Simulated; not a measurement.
# GeH₃F (singlet): PBE, r2SCAN, PBE0, B3LYP, BHLYP, wB97M-V over vertical spin and charge gaps and displaced geometries, cc-pVDZ

Aim: run GeH₃F (singlet) with these functionals over vertical spin and charge gaps and displaced geometries, and hold them against the top wave-function level at the same points.

Program: an electronic-structure code, Gaussian basis. Level of theory: cc-pVDZ, all electrons in the functionals. These are calculated values, not measurements.

The runs, in order: PBE, r2SCAN, PBE0, B3LYP, BHLYP, wB97M-V, at charge 0, singlet; charge 0, triplet; charge 1, doublet; displaced geometry v1; displaced geometry v2 (not every functional at every point).

23 further runs of the same task are left out: 5 for a known fault of the program, 8 that didn't finish, 10 set aside as unsound or not needed.

**1. What is computed**

The geometry is a PBE0/def2-TZVP stationary point (not a proven minimum). No spin-orbit coupling is included. The filled d shell of Ge may be among the frozen orbitals whatever the setting's name suggests; the logs give the count.

5 atoms, charge 0, spin multiplicity 1.

Atoms are counted from 1 here; the program's logs count them from 0.

Bond lengths: Ge1–F2 1.742 Å, Ge1–H3 1.533 Å, Ge1–H4 1.533 Å, Ge1–H5 1.533 Å. Angles: F2–Ge1–H3 106.2°, F2–Ge1–H4 106.2°, F2–Ge1–H5 106.2°, H3–Ge1–H4 112.5°, H3–Ge1–H5 112.5°, H4–Ge1–H5 112.5°.

No dispersion term is added; wB97M-V holds VV10 nonlocal correlation. B3LYP takes the VWN-RPA correlation.

The geometry shown and the zero of energy belong to the point charge 0, singlet. The yardstick, RCCSDT(Q), and other wave-function levels (R restricted, U unrestricted, valence and pair active spaces) come from earlier runs.

**2. PBE, charge 0, singlet**

File in.yaml:

```yaml
crystal:
  periodic: [false, false, false]
  atoms:
    - {symbol: Ge, position_ang: [-0.335893, -0.002403, 0.001544]}
    - {symbol: F, position_ang: [1.406007, 0.010057, -0.006463]}
    - {symbol: H, position_ang: [-0.775318, 1.466462, 0.004484]}
    - {symbol: H, position_ang: [-0.753666, -0.742234, 1.277782]}
    - {symbol: H, position_ang: [-0.765397, -0.740640, -1.271719]}
basis:
  gaussian: {orbitals: cc-pVDZ}
hamiltonian: {xc: {name: PBE}}
output: {orbitals: {seedname: orbitals}}
```

Launch:

```console
$ dft run in.yaml --threads 1 --pin off --events-out ev --progress --plain --max-ram 2393MiB
```

The log of the run:

```text
Functional definition: PBE
  name "PBE"
  cite "Perdew, Burke & Ernzerhof, Phys. Rev. Lett. 77, 3865 (1996) doi:10.1103/PhysRevLett.77.3865"
  parent pbe
  parameter kappa = 0.804
  parameter beta = 0.06672455060314922
  exchange = pbe_x(kappa = kappa, mu = beta*pi^2/3)
  correlation = pbe_c(beta = beta)
685 factors; their error is unknown
mean field evaluation 1: about -59270.3912 eV, gradient 3.3e1 eV
mean field evaluation 2: about -59262.4332 eV, gradient 7.8e1 eV
mean field evaluation 4: about -59272.1604 eV, gradient 1.6e0 eV
mean field evaluation 8: about -59272.1513 eV, gradient 1.8e-2 eV
mean field -59272.15130514 eV, -2178.2113843567 hartree, gradient 5.5e-5 eV, S^2 0.000000; 0 other end points of the search recorded, 0 dependent functions left out
reference -59272.15133434 eV, -2178.2113854299 hartree; 22, 22 occupied and 34, 34 virtual orbitals, 685 factors
Total energy: -59272.15133434 eV, -2178.2113854299 hartree
```

It took 0.66 s on 1 thread of Arm Neoverse V2, shared host.

**3. PBE, charge 0, triplet**

in.yaml: that of step 2 with these lines changed.

```diff
@@ -10,2 +10,3 @@
   gaussian: {orbitals: cc-pVDZ}
+magnetization: {spin_polarized: true, initial_magnetization: 2}
 hamiltonian: {xc: {name: PBE}}
```

Launched as before.

The log of the run, shortened:

```text
Functional definition: PBE
  name "PBE"
  cite "Perdew, Burke & Ernzerhof, Phys. Rev. Lett. 77, 3865 (1996) doi:10.1103/PhysRevLett.77.3865"
  parent pbe
[...]
685 factors; their error is unknown
[...]
mean field -59265.22840918 eV, -2177.9569726226 hartree, gradient 2.1e-6 eV, S^2 2.002282; 8 other end points of the search recorded, 0 dependent functions left out
reference -59265.22844339 eV, -2177.9569738800 hartree; 23, 21 occupied and 33, 35 virtual orbitals, 685 factors
Total energy: -59265.22844339 eV, -2177.9569738800 hartree
```

Run time: 11 s. Hardware: 1 thread of Arm Neoverse V2, shared host.

From the report: ⟨S²⟩ of the determinant 2.002 (pure triplet: 2.00).

From charge 0, singlet: +159.6 kcal/mol.

**4. PBE, charge 1, doublet**

in.yaml: that of step 3 with these lines changed.

```diff
@@ -10,3 +10,4 @@
   gaussian: {orbitals: cc-pVDZ}
-magnetization: {spin_polarized: true, initial_magnetization: 2}
+total_charge: 1
+magnetization: {spin_polarized: true, initial_magnetization: 1}
 hamiltonian: {xc: {name: PBE}}
```

Same command.

The log of the run, shortened:

```text
Functional definition: PBE
  name "PBE"
  cite "Perdew, Burke & Ernzerhof, Phys. Rev. Lett. 77, 3865 (1996) doi:10.1103/PhysRevLett.77.3865"
  parent pbe
[...]
685 factors; their error is unknown
[...]
mean field -59260.49075597 eV, -2177.7828670785 hartree, gradient 8.6e-6 eV, S^2 0.754139; 7 other end points of the search recorded, 0 dependent functions left out
reference -59260.49078413 eV, -2177.7828681133 hartree; 22, 21 occupied and 34, 35 virtual orbitals, 685 factors
Total energy: -59260.49078413 eV, -2177.7828681133 hartree
```

Run time: 7.5 s. Hardware: 1 thread of Arm Neoverse V2, shared host.

From the report: ⟨S²⟩ of the determinant 0.754 (pure doublet: 0.75).

From charge 0, singlet: +268.9 kcal/mol.

**5. PBE, displaced geometry v1**

File in.yaml:

```yaml
crystal:
  periodic: [false, false, false]
  atoms:
    - {symbol: Ge, position_ang: [-0.334592, 0.000624, 0.005413]}
    - {symbol: F, position_ang: [1.406475, -0.003059, -0.013747]}
    - {symbol: H, position_ang: [-0.726886, 1.512656, -0.045413]}
    - {symbol: H, position_ang: [-0.808011, -0.758854, 1.257688]}
    - {symbol: H, position_ang: [-0.862126, -0.741081, -1.343303]}
basis:
  gaussian: {orbitals: cc-pVDZ}
hamiltonian: {xc: {name: PBE}}
output: {orbitals: {seedname: orbitals}}
```

The command is unchanged.

The log of the run, shortened:

```text
Functional definition: PBE
  name "PBE"
  cite "Perdew, Burke & Ernzerhof, Phys. Rev. Lett. 77, 3865 (1996) doi:10.1103/PhysRevLett.77.3865"
  parent pbe
[...]
685 factors; their error is unknown
[...]
mean field -59272.10974005 eV, -2178.2098568677 hartree, gradient 5.9e-5 eV, S^2 0.000000; 0 other end points of the search recorded, 0 dependent functions left out
reference -59272.10976935 eV, -2178.2098579445 hartree; 22, 22 occupied and 34, 34 virtual orbitals, 685 factors
Total energy: -59272.10976935 eV, -2178.2098579445 hartree
```

Wall time 0.66 s (1 thread of Arm Neoverse V2, shared host).

From charge 0, singlet: +1.0 kcal/mol.

**6. PBE, displaced geometry v2**

File in.yaml:

```yaml
crystal:
  periodic: [false, false, false]
  atoms:
    - {symbol: Ge, position_ang: [-0.300657, -0.001934, -0.000184]}
    - {symbol: F, position_ang: [1.276369, 0.018899, 0.003402]}
    - {symbol: H, position_ang: [-0.828336, 1.442881, 0.006169]}
    - {symbol: H, position_ang: [-0.723575, -0.821085, 1.297681]}
    - {symbol: H, position_ang: [-0.838365, -0.838624, -1.354703]}
basis:
  gaussian: {orbitals: cc-pVDZ}
hamiltonian: {xc: {name: PBE}}
output: {orbitals: {seedname: orbitals}}
```

Launched as before.

The log of the run, shortened:

```text
Functional definition: PBE
  name "PBE"
  cite "Perdew, Burke & Ernzerhof, Phys. Rev. Lett. 77, 3865 (1996) doi:10.1103/PhysRevLett.77.3865"
  parent pbe
[...]
685 factors; their error is unknown
[...]
mean field -59271.31242951 eV, -2178.1805562461 hartree, gradient 3.9e-5 eV, S^2 0.000000; 0 other end points of the search recorded, 0 dependent functions left out
reference -59271.31245907 eV, -2178.1805573323 hartree; 22, 22 occupied and 34, 34 virtual orbitals, 685 factors
Total energy: -59271.31245907 eV, -2178.1805573323 hartree
```

It took 0.66 s on 1 thread of Arm Neoverse V2, shared host.

From charge 0, singlet: +19.3 kcal/mol.

**7. r2SCAN, charge 0, singlet**

File in.yaml:

```yaml
crystal:
  periodic: [false, false, false]
  atoms:
    - {symbol: Ge, position_ang: [-0.335893, -0.002403, 0.001544]}
    - {symbol: F, position_ang: [1.406007, 0.010057, -0.006463]}
    - {symbol: H, position_ang: [-0.775318, 1.466462, 0.004484]}
    - {symbol: H, position_ang: [-0.753666, -0.742234, 1.277782]}
    - {symbol: H, position_ang: [-0.765397, -0.740640, -1.271719]}
basis:
  gaussian: {orbitals: cc-pVDZ}
hamiltonian: {xc: {name: r2SCAN}}
output: {forces: true}
```

Same command.

The log of the run, shortened:

```text
Functional definition: r2SCAN
  name "r2SCAN"
  cite "Furness, Kaplan, Ning, Perdew & Sun, J. Phys. Chem. Lett. 11, 8208 (2020) doi:10.1021/acs.jpclett.0c02405"
  cite "Furness, Kaplan, Ning, Perdew & Sun, J. Phys. Chem. Lett. 11, 9248 (2020) doi:10.1021/acs.jpclett.0c03077"
  parent r2scan
[...]
685 factors; their error is unknown
[...]
Atom 1 at     1.406007     0.010057    -0.006463 Å, force     0.586805     0.004206    -0.002697 eV/Å
Atom 2 at    -0.775318     1.466462     0.004484 Å, force    -0.037829     0.017635     0.000185 eV/Å
Atom 3 at    -0.753666    -0.742234     1.277782 Å, force    -0.037601    -0.009276     0.015690 eV/Å
Atom 4 at    -0.765397    -0.740640    -1.271719 Å, force    -0.037744    -0.009257    -0.015355 eV/Å
Dipole moment:    -0.430798    -0.003080     0.001980 e Å
```

It took 2.1 s on 1 thread of Arm Neoverse V2, shared host.

**8. r2SCAN, charge 0, triplet**

in.yaml: that of step 7 with these lines changed.

```diff
@@ -10,2 +10,3 @@
   gaussian: {orbitals: cc-pVDZ}
+magnetization: {spin_polarized: true, initial_magnetization: 2}
 hamiltonian: {xc: {name: r2SCAN}}
```

Same command.

The log of the run:

```text
Functional definition: r2SCAN
  name "r2SCAN"
  cite "Furness, Kaplan, Ning, Perdew & Sun, J. Phys. Chem. Lett. 11, 8208 (2020) doi:10.1021/acs.jpclett.0c02405"
  cite "Furness, Kaplan, Ning, Perdew & Sun, J. Phys. Chem. Lett. 11, 9248 (2020) doi:10.1021/acs.jpclett.0c03077"
  parent r2scan
  parameter k0 = 0.174
  parameter k1 = 0.065
  parameter a1 = 4.9479
  exchange = r2scan_x(k0 = k0, k1 = k1, a1 = a1)
  correlation = r2scan_c
685 factors; their error is unknown
mean field evaluation 1: about -59273.5936 eV, gradient 1.9e1 eV
mean field evaluation 2: about -59259.4756 eV, gradient 6.0e1 eV
mean field evaluation 4: about -59274.5880 eV, gradient 5.7e0 eV
mean field evaluation 8: about -59274.9044 eV, gradient 7.7e-1 eV
mean field evaluation 16: about -59274.9002 eV, gradient 8.4e-3 eV
mean field evaluation 32: about -59274.2149 eV, gradient 8.5e0 eV
mean field evaluation 64: about -59273.2795 eV, gradient 3.6e0 eV
mean field evaluation 96: about -59274.9000 eV, gradient 3.1e-2 eV
mean field -59274.90020564 eV, -2178.3124045870 hartree, gradient 3.3e-6 eV, S^2 2.005718; 9 other end points of the search recorded, 0 dependent functions left out
the calculation of the forces begins
reference -59274.90021667 eV, -2178.3124049923 hartree; 23, 21 occupied and 33, 35 virtual orbitals, 685 factors
Total energy: -59274.90021667 eV, -2178.3124049923 hartree
Atom 0 at    -0.335893    -0.002403     0.001544 Å, force    -4.403503    -1.995214     0.019014 eV/Å
Atom 1 at     1.406007     0.010057    -0.006463 Å, force     4.470848     0.162762    -0.020470 eV/Å
Atom 2 at    -0.775318     1.466462     0.004484 Å, force    -0.277365     0.895307     0.001836 eV/Å
Atom 3 at    -0.753666    -0.742234     1.277782 Å, force     0.107190     0.468277     0.473757 eV/Å
Atom 4 at    -0.765397    -0.740640    -1.271719 Å, force     0.102829     0.468869    -0.474137 eV/Å
Dipole moment:    -0.200171     0.164669     0.001024 e Å
```

Run time: 25 s. Hardware: 1 thread of Arm Neoverse V2, shared host.

From the report: ⟨S²⟩ of the determinant 2.006 (pure triplet: 2.00).

From charge 0, singlet: +167.1 kcal/mol.

**9. r2SCAN, charge 1, doublet**

in.yaml: that of step 8 with these lines changed.

```diff
@@ -10,3 +10,4 @@
   gaussian: {orbitals: cc-pVDZ}
-magnetization: {spin_polarized: true, initial_magnetization: 2}
+total_charge: 1
+magnetization: {spin_polarized: true, initial_magnetization: 1}
 hamiltonian: {xc: {name: r2SCAN}}
```

Launched as before.

The log of the run:

```text
Functional definition: r2SCAN
  name "r2SCAN"
  cite "Furness, Kaplan, Ning, Perdew & Sun, J. Phys. Chem. Lett. 11, 8208 (2020) doi:10.1021/acs.jpclett.0c02405"
  cite "Furness, Kaplan, Ning, Perdew & Sun, J. Phys. Chem. Lett. 11, 9248 (2020) doi:10.1021/acs.jpclett.0c03077"
  parent r2scan
  parameter k0 = 0.174
  parameter k1 = 0.065
  parameter a1 = 4.9479
  exchange = r2scan_x(k0 = k0, k1 = k1, a1 = a1)
  correlation = r2scan_c
685 factors; their error is unknown
mean field evaluation 1: about -59258.0732 eV, gradient 5.8e1 eV
mean field evaluation 2: about -59020.5875 eV, gradient 1.7e2 eV
mean field evaluation 4: about -59267.3098 eV, gradient 2.4e1 eV
mean field evaluation 8: about -59270.2160 eV, gradient 9.7e-1 eV
mean field evaluation 16: about -59270.2151 eV, gradient 9.8e-2 eV
mean field evaluation 32: about -59270.1974 eV, gradient 4.7e-3 eV
mean field evaluation 64: about -59270.2152 eV, gradient 5.1e-5 eV
mean field -59270.21521764 eV, -2178.1402344534 hartree, gradient 2.8e-6 eV, S^2 0.759548; 5 other end points of the search recorded, 0 dependent functions left out
the calculation of the forces begins
reference -59270.21522712 eV, -2178.1402348019 hartree; 22, 21 occupied and 34, 35 virtual orbitals, 685 factors
Total energy: -59270.21522712 eV, -2178.1402348019 hartree
Atom 0 at    -0.335893    -0.002403     0.001544 Å, force     0.049034    -2.585604    -0.001842 eV/Å
Atom 1 at     1.406007     0.010057    -0.006463 Å, force     0.373338     0.245696    -0.001564 eV/Å
Atom 2 at    -0.775318     1.466462     0.004484 Å, force    -0.408923     1.441990     0.002783 eV/Å
Atom 3 at    -0.753666    -0.742234     1.277782 Å, force    -0.003735     0.448553     0.650039 eV/Å
Atom 4 at    -0.765397    -0.740640    -1.271719 Å, force    -0.009714     0.449365    -0.649416 eV/Å
Dipole moment:    -0.614434     0.173655     0.002936 e Å
```

It took 17 s on 1 thread of Arm Neoverse V2, shared host.

From the report: ⟨S²⟩ of the determinant 0.760 (pure doublet: 0.75).

From charge 0, singlet: +275.1 kcal/mol.

**10. r2SCAN, displaced geometry v1**

File in.yaml:

```yaml
crystal:
  periodic: [false, false, false]
  atoms:
    - {symbol: Ge, position_ang: [-0.334592, 0.000624, 0.005413]}
    - {symbol: F, position_ang: [1.406475, -0.003059, -0.013747]}
    - {symbol: H, position_ang: [-0.726886, 1.512656, -0.045413]}
    - {symbol: H, position_ang: [-0.808011, -0.758854, 1.257688]}
    - {symbol: H, position_ang: [-0.862126, -0.741081, -1.343303]}
basis:
  gaussian: {orbitals: cc-pVDZ}
hamiltonian: {xc: {name: r2SCAN}}
```

The command is unchanged.

The log of the run, shortened:

```text
Functional definition: r2SCAN
  name "r2SCAN"
  cite "Furness, Kaplan, Ning, Perdew & Sun, J. Phys. Chem. Lett. 11, 8208 (2020) doi:10.1021/acs.jpclett.0c02405"
  cite "Furness, Kaplan, Ning, Perdew & Sun, J. Phys. Chem. Lett. 11, 9248 (2020) doi:10.1021/acs.jpclett.0c03077"
  parent r2scan
[...]
685 factors; their error is unknown
[...]
mean field -59282.06743252 eV, -2178.5757953165 hartree, gradient 2.6e-5 eV, S^2 0.000000; 0 other end points of the search recorded, 0 dependent functions left out
reference -59282.06744074 eV, -2178.5757956188 hartree; 22, 22 occupied and 34, 34 virtual orbitals, 685 factors
Total energy: -59282.06744074 eV, -2178.5757956188 hartree
```

Run time: 1.8 s. Hardware: 1 thread of Arm Neoverse V2, shared host.

From charge 0, singlet: +1.8 kcal/mol.

**11. r2SCAN, displaced geometry v2**

File in.yaml:

```yaml
crystal:
  periodic: [false, false, false]
  atoms:
    - {symbol: Ge, position_ang: [-0.300657, -0.001934, -0.000184]}
    - {symbol: F, position_ang: [1.276369, 0.018899, 0.003402]}
    - {symbol: H, position_ang: [-0.828336, 1.442881, 0.006169]}
    - {symbol: H, position_ang: [-0.723575, -0.821085, 1.297681]}
    - {symbol: H, position_ang: [-0.838365, -0.838624, -1.354703]}
basis:
  gaussian: {orbitals: cc-pVDZ}
hamiltonian: {xc: {name: r2SCAN}}
```

Launched as before.

The log of the run, shortened:

```text
Functional definition: r2SCAN
  name "r2SCAN"
  cite "Furness, Kaplan, Ning, Perdew & Sun, J. Phys. Chem. Lett. 11, 8208 (2020) doi:10.1021/acs.jpclett.0c02405"
  cite "Furness, Kaplan, Ning, Perdew & Sun, J. Phys. Chem. Lett. 11, 9248 (2020) doi:10.1021/acs.jpclett.0c03077"
  parent r2scan
[...]
685 factors; their error is unknown
[...]
mean field -59281.33595287 eV, -2178.5489139353 hartree, gradient 2.4e-5 eV, S^2 0.000000; 0 other end points of the search recorded, 0 dependent functions left out
reference -59281.33596108 eV, -2178.5489142370 hartree; 22, 22 occupied and 34, 34 virtual orbitals, 685 factors
Total energy: -59281.33596108 eV, -2178.5489142370 hartree
```

Run time: 1.9 s. Hardware: 1 thread of Arm Neoverse V2, shared host.

From charge 0, singlet: +18.7 kcal/mol.

**12. PBE0, charge 0, singlet**

File in.yaml:

```yaml
crystal:
  periodic: [false, false, false]
  atoms:
    - {symbol: Ge, position_ang: [-0.335893, -0.002403, 0.001544]}
    - {symbol: F, position_ang: [1.406007, 0.010057, -0.006463]}
    - {symbol: H, position_ang: [-0.775318, 1.466462, 0.004484]}
    - {symbol: H, position_ang: [-0.753666, -0.742234, 1.277782]}
    - {symbol: H, position_ang: [-0.765397, -0.740640, -1.271719]}
basis:
  gaussian: {orbitals: cc-pVDZ}
hamiltonian: {xc: {name: PBE0}}
output: {forces: true, orbitals: {seedname: orbitals}}
```

Launched as before.

The log of the run, shortened:

```text
Functional definition: PBE0
  name "PBE0"
  cite "Adamo & Barone, J. Chem. Phys. 110, 6158 (1999) doi:10.1063/1.478522"
  cite "Perdew, Burke & Ernzerhof, Phys. Rev. Lett. 77, 3865 (1996) doi:10.1103/PhysRevLett.77.3865"
  parent pbe
[...]
584 factors; integrals over basis functions are off by at most 9.2e-4 eV
[...]
Atom 1 at     1.406007     0.010057    -0.006463 Å, force     0.556912     0.003996    -0.002560 eV/Å
Atom 2 at    -0.775318     1.466462     0.004484 Å, force    -0.054179     0.065069     0.000290 eV/Å
Atom 3 at    -0.753666    -0.742234     1.277782 Å, force    -0.053253    -0.033186     0.056949 eV/Å
Atom 4 at    -0.765397    -0.740640    -1.271719 Å, force    -0.053775    -0.033115    -0.056498 eV/Å
Dipole moment:    -0.445632    -0.003188     0.002048 e Å
```

Wall time 1.5 s (1 thread of Arm Neoverse V2, shared host).

(Continued in part 2 of 3.)
